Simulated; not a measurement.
# KCdF3: F on a K site, part 2 of 3

Aim: put F on a K site into a supercell of KCdF3, relax it, and see where its spin, its levels and any extra charge sit.

DFT PBE, scalar-relativistic, plane waves, PAW.

**4. The neutral defect**

input.yaml reads:

```yaml
crystal:
  lattice:
    - [8.764178, 0.0, 0.0]
    - [0.0, 8.764178, 0.0]
    - [0.0, 0.0, 8.764178]
  atoms:
    - { symbol: F, position: [-0.0033460914, 0.0040322382, -0.0042297601], spin: 0.5 }
    - { symbol: K, position: [0.0016873774, -0.0005913075, 0.4994673526] }
    - { symbol: K, position: [-0.0014677596, 0.5015902386, -0.0001619492] }
    - { symbol: K, position: [-0.000818453, 0.5009510334, 0.4979006055] }
    - { symbol: K, position: [0.4996917513, 0.0009193339, 0.0009849331] }
    - { symbol: K, position: [0.4987945396, -0.0005403157, 0.4993253431] }
    - { symbol: K, position: [0.4991127944, 0.5004618952, 0.0003920252] }
    - { symbol: K, position: [0.5010013423, 0.498914325, 0.500990488] }
    - { symbol: Cd, position: [0.248275599, 0.2470848347, 0.2479286955] }
    - { symbol: Cd, position: [0.2481249982, 0.2469820275, 0.7516491929] }
    - { symbol: Cd, position: [0.2462969487, 0.7515264163, 0.2477022081] }
    - { symbol: Cd, position: [0.2470253615, 0.7512311815, 0.752539454] }
    - { symbol: Cd, position: [0.7531513046, 0.2488948429, 0.2460895711] }
    - { symbol: Cd, position: [0.7527848083, 0.2471100162, 0.7516604385] }
    - { symbol: Cd, position: [0.7503187144, 0.7532914375, 0.2484012412] }
    - { symbol: Cd, position: [0.7520161867, 0.7526456456, 0.7521380703] }
    - { symbol: F, position: [0.0010448513, 0.2704264612, 0.2737686926], spin: 0.5 }
    - { symbol: F, position: [0.0006690242, 0.2737078825, 0.7290282038], spin: 0.5 }
    - { symbol: F, position: [-0.0022862151, 0.7312537815, 0.2699610594], spin: 0.5 }
    - { symbol: F, position: [-0.0007352508, 0.7231990033, 0.7306428511], spin: 0.5 }
    - { symbol: F, position: [0.5005501271, 0.2550814959, 0.2530901237] }
    - { symbol: F, position: [0.5000723327, 0.2527500927, 0.7452147178] }
    - { symbol: F, position: [0.4984973903, 0.7452943058, 0.2539573609] }
    - { symbol: F, position: [0.4995240145, 0.746619269, 0.746881355] }
    - { symbol: F, position: [0.2703003531, -0.0011769431, 0.2737456568], spin: 0.5 }
    - { symbol: F, position: [0.2703668909, -0.0012700248, 0.7290551141], spin: 0.5 }
    - { symbol: F, position: [0.2530801676, 0.4992296587, 0.2525946163] }
    - { symbol: F, position: [0.2539028983, 0.4989208423, 0.7480312324] }
    - { symbol: F, position: [0.7272370537, 0.0022196532, 0.2697261574], spin: 0.5 }
    - { symbol: F, position: [0.7262387316, -0.0002874443, 0.7251495701], spin: 0.5 }
    - { symbol: F, position: [0.7461783201, 0.5010125569, 0.2517455457] }
    - { symbol: F, position: [0.7447101533, 0.5000189483, 0.7460828911] }
    - { symbol: F, position: [0.2730325065, 0.262260813, -0.0003771951], spin: 0.5 }
    - { symbol: F, position: [0.2534185321, 0.2539295043, 0.4999802525] }
    - { symbol: F, position: [0.2716975173, 0.7264028644, 0.0003021124], spin: 0.5 }
    - { symbol: F, position: [0.2519029758, 0.7441451557, 0.5000900186] }
    - { symbol: F, position: [0.7257931838, 0.2742062276, -0.0017151988], spin: 0.5 }
    - { symbol: F, position: [0.7482799748, 0.2535431318, 0.4988102721] }
    - { symbol: F, position: [0.732141314, 0.7305705324, 0.000356483], spin: 0.5 }
    - { symbol: F, position: [0.7459100287, 0.7471275398, 0.5000338703] }
magnetization:
  spin_polarized: true
basis:
  ecutwfc: 420
  fft_grid_basis: typed
kpoints:
  mp_grid: { grid: [2, 2, 2] }
hamiltonian:
  xc: pbe
scf:
  occupations: { method: gaussian, width: 0.05 }
output:
  forces: true
  stress: false
  eigenvalues: true
  bader: true
  write_density: true
  volumetric_format: npy
  populations: true
```

Started as:

```console
dft run input.yaml --threads 4 --pin off --max-ram 10240MiB --backend cpu --events-out ev --progress --plain --runs-dir out
```

The program printed:

```text
Warning: RAYON_NUM_THREADS=4 ignored (pool sized by the plan → 4); use --threads N
Engine: dft, aarch64-unknown-linux-gnu
Pseudopotentials: kind: paw
Pseudopotential: F, paw, valence charge 7, recommended cutoff 420 eV (normal), F.paw
Pseudopotential: K, paw, valence charge 9, recommended cutoff 420 eV (normal), K.paw
Pseudopotential: Cd, paw, valence charge 20, recommended cutoff 420 eV (normal), Cd.paw
Functional definition: PBE
  parameter kappa = 0.804
  parameter beta = 0.06672455060314922
  exchange = pbe_x(kappa = kappa, mu = beta*pi^2/3)
  correlation = pbe_c(beta = beta)
Crystal: 40 atoms, lattice volume = 673.184 Å³
Basis set: ecut = 420 eV, 13205 PW (Γ), exchange–correlation on 120×120×120 points (8 copies of the dense FFT grid, shifted against one another)
Bands: 243, of which v1, the nominal top of the filled ones, is band 199 counted from 1 (198 counted from 0)
Symmetry: 1 space group operations
Space group: P1 (ITA 1), of the structure as read, at distance tolerance 8.8e-5 Å
Magnetic group: BNS 1.1 (UNI 1), of the structure as read, at distance tolerance 8.8e-5 Å
k-points: 8
Non-local potential: F, projectors of the file, l = 0: 2, l = 1: 2, l = 2: 1
Non-local potential: K, projectors of the file, l = 0: 3, l = 1: 2, l = 2: 2
Non-local potential: Cd, projectors of the file, l = 0: 3, l = 1: 2, l = 2: 2, l = 3: 1
PAW form: soft (Blöchl's): semilocal exchange-correlation on the pseudo side does not see the compensation charge
PAW one-centre angular grid: F, 110 points (default); XC on 64 Gauss nodes
PAW one-centre angular grid: K, 110 points (default); XC on 64 Gauss nodes
PAW one-centre angular grid: Cd, 590 points (default); XC on 64 Gauss nodes
Starting moments: Σ|m| = 6.5 μB on 13 of 40 sites
Initial wavefunctions: pseudopotential atomic-orbital guess
Functional: x = pbe(κ = 0.804, μ = 0.2195149727645171), c = pbe(β = 0.06672455060314922)
SCF iter   1: F=—  HF=-97110.622273 eV  |F-HF|=—  |Δ(HF+E_count)|=         —  Δρ=1.32e-1 (↑1.32e-1 ↓1.10e-1)  dr2=4.70e2  dr2_m=2.70e0  M=0.749 μB ∫|m|=1.632 μB  β_m=0.30  ethr=3.10e-3  ⟨swp⟩=8.6  Hψ=18068  notcnv=0  defer=78
preconditioner: auto → Kerker (q_TF=auto, 2.499 Å⁻¹)  [metal: Δε(μ)=0.007 eV  Ē_g=15.178 eV  σ=0.050 eV  W_gap=0.08  n_scr=178 (ndim 8)  ℏωp=25.6 eV  f_vac=0.095  D(μ)=8.24/eV (n_scr^D=32)]
spin=Collinear: Kerker preconditioning applied to the charge; magnetization (m = ρ↑ − ρ↓) channel mixes plain (no charge-response kernel on spin).
SCF iter   2: F=—  HF=-97057.577388 eV  |F-HF|=—  |Δ(HF+E_count)|=    5.30e1  Δρ=5.98e-2 (↑5.98e-2 ↓5.94e-2)  dr2=8.34e1  dr2_m=1.15e0  M=1.968 μB ∫|m|=2.642 μB  β_m=0.30  ethr=3.10e-3  ⟨swp⟩=3.2  Hψ=11290  notcnv=0  defer=577
SCF iter   3: F=—  HF=-97039.833841 eV  |F-HF|=—  |Δ(HF+E_count)|=    1.77e1  Δρ=3.20e-2 (↑3.20e-2 ↓2.71e-2)  dr2=2.54e1  dr2_m=7.63e-1  M=1.749 μB ∫|m|=2.340 μB  β_m=0.30  ethr=3.10e-3  ⟨swp⟩=3.0  Hψ=6857  notcnv=0  defer=604
SCF iter   4: F=—  HF=-97036.265637 eV  |F-HF|=—  |Δ(HF+E_count)|=    3.57e0  Δρ=5.15e-2 (↑1.44e-2 ↓5.15e-2)  dr2=3.20e1  dr2_m=3.81e0  M=2.000 μB ∫|m|=2.660 μB  β_m=0.30  ethr=3.10e-3  ⟨swp⟩=3.1  Hψ=6835  notcnv=0  defer=604
SCF iter   5: F=—  HF=-97034.488714 eV  |F-HF|=—  |Δ(HF+E_count)|=    1.78e0  Δρ=3.60e-2 (↑1.82e-2 ↓3.60e-2)  dr2=1.49e1  dr2_m=9.48e-1  M=0.750 μB ∫|m|=1.247 μB  β_m=0.30  ethr=3.10e-3  ⟨swp⟩=3.3  Hψ=7820  notcnv=0  defer=604
SCF iter   6: F=—  HF=-97032.001279 eV  |F-HF|=—  |Δ(HF+E_count)|=    2.49e0  Δρ=4.14e-2 (↑7.20e-3 ↓4.14e-2)  dr2=2.04e1  dr2_m=2.73e0  M=2.000 μB ∫|m|=2.419 μB  β_m=0.30  ethr=3.10e-3  ⟨swp⟩=3.1  Hψ=6781  notcnv=0  defer=605
SCF iter   7: F=—  HF=-97031.348112 eV  |F-HF|=—  |Δ(HF+E_count)|=   6.53e-1  Δρ=2.40e-2 (↑6.90e-3 ↓2.40e-2)  dr2=5.31e0  dr2_m=1.07e0  M=0.726 μB ∫|m|=1.104 μB  β_m=0.30  ethr=3.10e-3  ⟨swp⟩=2.0  Hψ=5088  notcnv=0  defer=604
SCF iter   8: F=—  HF=-97030.956556 eV  |F-HF|=—  |Δ(HF+E_count)|=   3.92e-1  Δρ=2.21e-2 (↑4.79e-3 ↓2.21e-2)  dr2=5.96e0  dr2_m=6.46e-1  M=1.986 μB ∫|m|=2.189 μB  β_m=0.30  ethr=1.33e-3  ⟨swp⟩=2.0  Hψ=5980  notcnv=0  defer=604
SCF iter   9: F=—  HF=-97030.989447 eV  |F-HF|=—  |Δ(HF+E_count)|=   3.29e-2  Δρ=2.06e-2 (↑4.51e-3 ↓2.06e-2)  dr2=3.73e0  dr2_m=8.51e-1  M=0.711 μB ∫|m|=1.024 μB  β_m=0.30  ethr=1.33e-3  ⟨swp⟩=1.7  Hψ=4396  notcnv=0  defer=588
Mixer restart at iter 9: flushing history
spin-set hold released at iteration 9 (site moments contracting): the magnetisation degrees of freedom join the quasi-Newton model from the next iteration; the mixer history was flushed
[... 21 lines left out ...]
SCF iter  31: F=-97030.960722 eV  HF=-97030.960722 eV  |F-HF|=2.34e-7  |Δ(HF+E_count)|=   2.02e-8  Δρ=9.16e-6 (↑4.00e-6 ↓9.16e-6)  dr2=4.67e-7  dr2_m=1.19e-7  M=1.939 μB ∫|m|=2.135 μB  β_m=0.96  ethr=1.26e-10  ⟨swp⟩=2.5  Hψ=6160  notcnv=0  defer=580
SCF iter  32: F=-97030.960720 eV  HF=-97030.960722 eV  |F-HF|=2.05e-6  |Δ(HF+E_count)|=   1.44e-7  Δρ=1.79e-5 (↑3.36e-6 ↓1.79e-5)  dr2=2.57e-6  dr2_m=4.43e-7  M=1.938 μB ∫|m|=2.135 μB  β_m=0.96  ethr=1.17e-10  ⟨swp⟩=2.5  Hψ=6323  notcnv=0  defer=580  recentre
SCF iter  33: F=-97030.960717 eV  HF=-97030.960722 eV  |F-HF|=5.43e-6  |Δ(HF+E_count)|=   2.25e-8  Δρ=3.10e-5 (↑3.35e-6 ↓3.10e-5)  dr2=6.77e-6  dr2_m=1.41e-6  M=1.940 μB ∫|m|=2.136 μB  β_m=0.96  ethr=1.17e-10  ⟨swp⟩=2.1  Hψ=5839  notcnv=0  defer=580  recentre
SCF iter  34: F=-97030.960722 eV  HF=-97030.960722 eV  |F-HF|=4.49e-7  |Δ(HF+E_count)|=   2.79e-8  Δρ=8.11e-6 (↑4.85e-6 ↓8.11e-6)  dr2=5.75e-7  dr2_m=5.14e-8  M=1.939 μB ∫|m|=2.135 μB  β_m=0.80  ethr=1.17e-10  ⟨swp⟩=2.5  Hψ=5921  notcnv=0  defer=580
SCF iter  35: F=-97030.960720 eV  HF=-97030.960722 eV  |F-HF|=2.34e-6  |Δ(HF+E_count)|=   1.51e-7  Δρ=1.86e-5 (↑3.51e-6 ↓1.86e-5)  dr2=2.90e-6  dr2_m=5.08e-7  M=1.939 μB ∫|m|=2.136 μB  β_m=0.80  ethr=1.17e-10  ⟨swp⟩=2.9  Hψ=6942  notcnv=0  defer=580  recentre
SCF iter  36: F=-97030.960721 eV  HF=-97030.960722 eV  |F-HF|=1.18e-6  |Δ(HF+E_count)|=   1.51e-8  Δρ=1.35e-5 (↑4.07e-6 ↓1.35e-5)  dr2=1.47e-6  dr2_m=2.39e-7  M=1.939 μB ∫|m|=2.135 μB  β_m=0.62  ethr=1.17e-10  ⟨swp⟩=2.0  Hψ=5862  notcnv=0  defer=580
SCF iter  37: F=-97030.960722 eV  HF=-97030.960722 eV  |F-HF|=5.41e-7  |Δ(HF+E_count)|=   1.57e-8  Δρ=7.74e-6 (↑1.27e-6 ↓7.74e-6)  dr2=6.95e-7  dr2_m=8.60e-8  M=1.939 μB ∫|m|=2.136 μB  β_m=0.62  ethr=1.17e-10  ⟨swp⟩=2.5  Hψ=6137  notcnv=0  defer=580
SCF iter  38: F=-97030.960722 eV  HF=-97030.960722 eV  |F-HF|=1.29e-7  |Δ(HF+E_count)|=   2.24e-8  Δρ=2.35e-6 (↑1.67e-6 ↓2.35e-6)  dr2=1.71e-7  dr2_m=3.08e-9  M=1.939 μB ∫|m|=2.136 μB  β_m=0.53  ethr=1.17e-10  ⟨swp⟩=1.6  Hψ=4373  notcnv=0  defer=580
SCF iter  39: F=-97030.960722 eV  HF=-97030.960722 eV  |F-HF|=4.07e-8  |Δ(HF+E_count)|=   3.92e-8  Δρ=2.39e-6 (↑4.44e-7 ↓2.39e-6)  dr2=5.36e-8  dr2_m=8.97e-9  M=1.939 μB ∫|m|=2.135 μB  β_m=0.76  ethr=2.51e-11  ⟨swp⟩=13.4  Hψ=19085  notcnv=0
SCF iter  40: F=-97030.960722 eV  HF=-97030.960722 eV  |F-HF|=6.46e-9  |Δ(HF+E_count)|=   5.79e-9  Δρ=8.77e-7 (↑2.56e-7 ↓8.77e-7)  dr2=9.44e-9  dr2_m=1.07e-9  M=1.939 μB ∫|m|=2.135 μB  ethr=1.35e-11  ⟨swp⟩=2.5  Hψ=8173  notcnv=0
SCF 1 converged in 40 iterations: F = -97030.960722 eV  dr2 = 9.44e-9
at 1 of the mixer's solves, the last at iteration 12, it left a direction of its history that read negative out of its fit and stepped the other way along it
SCF converged after 40 iterations
Magnetization: 1.9389 μB (199.9694 up, 198.0306 down)
Absolute magnetization: 2.1356 μB (∫|ρ↑−ρ↓|, with the PAW one-centre terms)
Spin contamination: 0.0025 ħ² per cell (⟨S²⟩ above its minimum at these occupations)
Per-site moments (μB) at R_I (Å): [(0.6076799450305409, 1.367500820449944), (-0.00034920067089961123, 1.2684415053774651), (-0.0003525203250912777, 1.26055244537749), (-0.0002984812646792858, 1.1623950507839234), (-0.0003441039922063849, 1.2506564201969488), (-0.0002957766663083206, 1.1587200301832692), (-0.0002810062209964837, 1.1578882061999782), (-0.0003937703699608052, 1.249557881690477), (0.04521345905407093, 0.9026162402823618), (0.04610912491464598, 0.9026825409589911), (0.04458330103318644, 0.9031552657755797), (0.04497630653223902, 0.9027350731391034), (0.044916983196787066, 0.9007558663317593), (0.04472040119790598, 0.9022595948818323), (0.045467490074418825, 0.9013064859322125), (0.04513016744824153, 0.9033351357041319), (0.03705681957075902, 0.9026162402823618), (0.039740593488018346, 0.9035197711806164), (0.038600401478604655, 0.9013064859322125), (0.037184735000549765, 0.9035238309633831), (0.04760132952503303, 0.9126776313147125), (0.04832529328649114, 0.911381494464514), (0.04679258058049762, 0.9110707607856369), (0.04762706974844305, 0.9132204187986117), (0.036886607058285954, 0.9031552657755797), (0.03926158666299075, 0.9027350731391034), (0.04670415947545531, 0.9118813782537938), (0.048269823607541014, 0.9111484841119705), (0.039264215313090496, 0.9007558663317593), (0.036894958443426856, 0.9033351357041319), (0.047167531054133155, 0.9120396513275391), (0.0483653507981679, 0.9139460108426997), (0.04209139303346514, 0.9026825409589911), (0.0478458054939008, 0.9103872289189412), (0.03679853308246499, 0.9036842977394351), (0.04657677682193431, 0.913053412205143), (0.03671363114767185, 0.9022595948818323), (0.04818971743557504, 0.9139660144508376), (0.0418395647767198, 0.9028861055207446), (0.04716207309291518, 0.9101206331464827)]
Free energy (F): -97030.960722 eV
Harris-Foulkes:  -97030.960722 eV  (|F-HF|=6.46e-9)
Internal energy: -97030.941951 eV  (E = F + TS)
E sigma→0 (E₀):  -97030.951337 eV
Entropy (-TS):   -0.018771 eV (-0.469 meV/atom)
Fermi energy:    3.309796 eV
--- Per-component energies (eV) ---
  E_band       = -5704.782692
  E_kinetic    = 10968.813365
  E_local      = -52085.467918  (includes V_loc(G=0)·N_el)
  E_nonlocal   = 2219.319113
  E_hartree    = 22434.714934
  E_xc         = -4348.630600
  E_vxc        = -5474.515895  (∫ρ·V_xc dr)
  E_paw        = -43169.331375  (= ΣΔE_a)
  E_vpaw       = -6202.414851  (= ΣTr[D̂ρ^β])
  E_aug_tail   = 0.050862  (compensation charges beyond the density's cutoff)
  E_ewald      = -33050.410332
  E_smearing   = -0.018771  (= −TS)
  E_closure    = 0.000000  (closes the sum)
  Σ components = -97030.960722   (vs F -97030.960722, Δ=0.00e0)
--- Forces (eV/Å), atoms counted from 1 ---
  atom   1  F     -0.00583619     0.00428790    -0.00808673
  atom   2  K     -0.01576154     0.02073870    -0.01351927
  atom   3  K     -0.00998832     0.00949006    -0.02722046
  atom   4  K      0.00338946    -0.02221295     0.03124084
  atom   5  K     -0.00900168     0.01192391    -0.01701531
  atom   6  K      0.01783848     0.00715553     0.01493402
  atom   7  K      0.00992131    -0.01224755    -0.00873756
  atom   8  K     -0.00706057    -0.00130924     0.00040026
  atom   9  Cd    -0.00167783    -0.02903574    -0.00466664
  atom  10  Cd    -0.00753791     0.00385428    -0.00205870
  atom  11  Cd    -0.01065357     0.00947794    -0.01629283
  atom  12  Cd    -0.00961591    -0.01180344     0.02303192
  atom  13  Cd     0.01354337    -0.00156692    -0.00409651
  atom  14  Cd     0.00785705     0.00723405    -0.02826018
  atom  15  Cd    -0.01522359     0.03378582    -0.00543594
  atom  16  Cd    -0.00678881    -0.01523427     0.00336338
  atom  17  F     -0.03904995    -0.00109057    -0.04395348
  atom  18  F     -0.02623860    -0.03704048     0.03286769
  atom  19  F      0.07194991     0.00583255    -0.00547700
  atom  20  F      0.01920771     0.03600771     0.01116352
  atom  21  F     -0.02253019    -0.01353740     0.00317716
  atom  22  F      0.00775291    -0.00913757    -0.01053233
  atom  23  F      0.03015052     0.02153639    -0.01236937
  atom  24  F      0.00297114     0.00442823     0.01456399
  atom  25  F     -0.00622125     0.03093173    -0.01076110
  atom  26  F     -0.03371072     0.01599329    -0.00486296
  atom  27  F     -0.03174648     0.00411438    -0.03150970
  atom  28  F      0.01834413     0.00463125     0.02598414
  atom  29  F      0.00367632    -0.10645238    -0.03283887
  atom  30  F      0.04146811     0.01439340     0.03689449
  atom  31  F      0.02801841    -0.01611931     0.00406324
  atom  32  F     -0.00634125     0.00032313    -0.00086483
  atom  33  F     -0.01932951    -0.00430596     0.02534984
  atom  34  F      0.00754674    -0.01483418    -0.00301288
  atom  35  F     -0.02710937     0.02957666    -0.00081241
  atom  36  F     -0.02398294     0.01188441     0.00533370
  atom  37  F      0.03714617    -0.03181039     0.05820576
  atom  38  F      0.00197327     0.00909616     0.02562498
  atom  39  F      0.00027301     0.03122386    -0.01263557
  atom  40  F      0.01238618    -0.00020097    -0.01118266
  max |Σ_I F_I| component: 1.80e-5 eV/Å
--- Band table (eV; the first three rows and the last of 16) ---
[... 4 lines left out ...]
--- Löwdin populations: 40 sites ---
  site symbol       q [e]    m [muB]
     0      F      7.3410     0.6155
     1      K      8.1891    -0.0012
     2      K      8.1889    -0.0012
     3      K      8.1944    -0.0008
     4      K      8.1889    -0.0011
     5      K      8.1944    -0.0008
     6      K      8.1944    -0.0008
     7      K      8.1921    -0.0009
     8     Cd     18.3814     0.0356
     9     Cd     18.3802     0.0363
    10     Cd     18.3821     0.0351
    11     Cd     18.3816     0.0354
    12     Cd     18.3817     0.0354
    13     Cd     18.3819     0.0352
    14     Cd     18.3815     0.0358
    15     Cd     18.3815     0.0355
    16      F      7.6996     0.0387
    17      F      7.6978     0.0412
    18      F      7.6997     0.0401
    19      F      7.6995     0.0388
    20      F      7.6964     0.0492
    21      F      7.6956     0.0500
    22      F      7.6968     0.0484
    23      F      7.6963     0.0492
    24      F      7.7004     0.0385
    25      F      7.6986     0.0407
    26      F      7.6970     0.0483
    27      F      7.6955     0.0499
    28      F      7.6989     0.0407
    29      F      7.6992     0.0385
    30      F      7.6967     0.0487
    31      F      7.6959     0.0500
    32      F      7.6973     0.0433
    33      F      7.6956     0.0495
    34      F      7.7001     0.0384
    35      F      7.6972     0.0481
    36      F      7.6993     0.0384
    37      F      7.6958     0.0498
    38      F      7.6978     0.0431
    39      F      7.6963     0.0488
  spilling = 0.003823 (of n_electrons = 398.000000)
--- Bader charges: 40 sites ---
  site symbol  charge [e]  shift [e]    m [muB]
     0      F     -0.3682     0.0000     0.6105
     1      K      0.9079     0.0000    -0.0008
     2      K      0.9077     0.0000    -0.0008
     3      K      0.8970     0.0000    -0.0008
     4      K      0.9076     0.0000    -0.0008
     5      K      0.8969     0.0000    -0.0008
     6      K      0.8972     0.0000    -0.0008
     7      K      0.9023     0.0000    -0.0009
     8     Cd      1.4824     0.0019     0.0403
     9     Cd      1.4832     0.0019     0.0411
    10     Cd      1.4819     0.0019     0.0397
    11     Cd      1.4827     0.0019     0.0401
    12     Cd      1.4829     0.0019     0.0400
    13     Cd      1.4829     0.0019     0.0398
    14     Cd      1.4816     0.0019     0.0405
    15     Cd      1.4825     0.0019     0.0402
    16      F     -0.7404     0.0006     0.0361
    17      F     -0.7386     0.0006     0.0390
    18      F     -0.7403     0.0006     0.0378
    19      F     -0.7404     0.0006     0.0363
    20      F     -0.7444     0.0007     0.0467
    21      F     -0.7435     0.0007     0.0474
    22      F     -0.7448     0.0007     0.0459
    23      F     -0.7445     0.0007     0.0467
    24      F     -0.7413     0.0006     0.0360
    25      F     -0.7394     0.0006     0.0385
    26      F     -0.7451     0.0007     0.0458
    27      F     -0.7433     0.0007     0.0474
    28      F     -0.7397     0.0006     0.0385
    29      F     -0.7401     0.0006     0.0360
    30      F     -0.7447     0.0007     0.0463
    31      F     -0.7441     0.0007     0.0475
    32      F     -0.7378     0.0006     0.0415
    33      F     -0.7433     0.0007     0.0469
    34      F     -0.7409     0.0006     0.0359
    35      F     -0.7454     0.0007     0.0457
    36      F     -0.7402     0.0006     0.0358
    37      F     -0.7441     0.0007     0.0473
    38      F     -0.7383     0.0006     0.0413
    39      F     -0.7442     0.0007     0.0463
  estimated error of the sums over rays = 2.0e-4 e
```

Run time: 4.3 min. Hardware: 4 threads of Arm Neoverse V1, shared host; peak memory 3.9 GiB.

Spin density, up less down.

Spin density, up less down in a lattice plane of the grid's cell (edges 8.76 and 8.76 Å, at 0.001 of the third edge), which holds F and K.

Ten even steps from '0' (-0.02 e/Å³) to '9' (1.26 e/Å³):
```
120000000000000000000000
000000000000000000000000
000000000000000000000000
000000000000000000000000
000000000000000000000000
000000000000000000000000
000000000000000000000000
000000000000000000000000
000000000000000000000000
000000000000000000000000
000000000000000000000000
000000000000000000000000
000000000000000000000000
000000000000000000000000
000000000000000000000000
000000000000000000000000
000000000000000000000000
000000000000000000000000
000000000000000000000001
940000000000000000000018
```
Columns run along the first of these edges and rows up along the second, over one cell in 24 and 20 even steps from the bottom left corner. Atoms in the plane (fractional): F at (1.00, 1.00), K at (0.00, 0.50), K at (0.50, 0.00), K at (0.50, 0.50), F at (0.27, 0.27), F at (0.27, 0.73), F at (0.73, 0.27), F at (0.73, 0.73).

What does the spin density show?

The supercell carries 1.9 μB.
The unpaired spin is partly localised: about 30 % lies on the atoms within 3.2 Å of the site, which are under 10 % of all atoms; the largest shares are on the F atom at the site (30 %).

Density of the defect cell less that of the perfect one in a lattice plane of the grid's cell (edges 8.76 and 8.76 Å, at 0.001 of the third edge), which holds F and K.

Ten even steps from ' ' (-5.42 e/Å³) to '@' (9.75 e/Å³):
```
++--------------------------------------------==
------------------------------------------------
------------------------------------------------
----------::..::------------------::..::--------
----------    ++==--------------==++    --------
------------++##==--------------++%%++----------
--------------==------------------====----------
------------------------------------------------
------------------------------------------------
------------------------------------------------
------------------------------------------------
------------------------------------------------
------------====--------------------------------
------------**##==--------------==##++----------
----------    ====--------------==++    --------
----------::..::------------------::..::--------
------------------------------------------------
------------------------------------------------
------------------------------------------------
@@++------------------------------------------++
```
Columns run along the first of these edges and rows up along the second, over one cell in 24 and 20 even steps from the bottom left corner. Atoms in the plane (fractional): F at (1.00, 1.00), K at (0.00, 0.50), K at (0.50, 0.00), K at (0.50, 0.50), F at (0.27, 0.27), F at (0.27, 0.73), F at (0.73, 0.27), F at (0.73, 0.73).

[end of part 2 of 3]
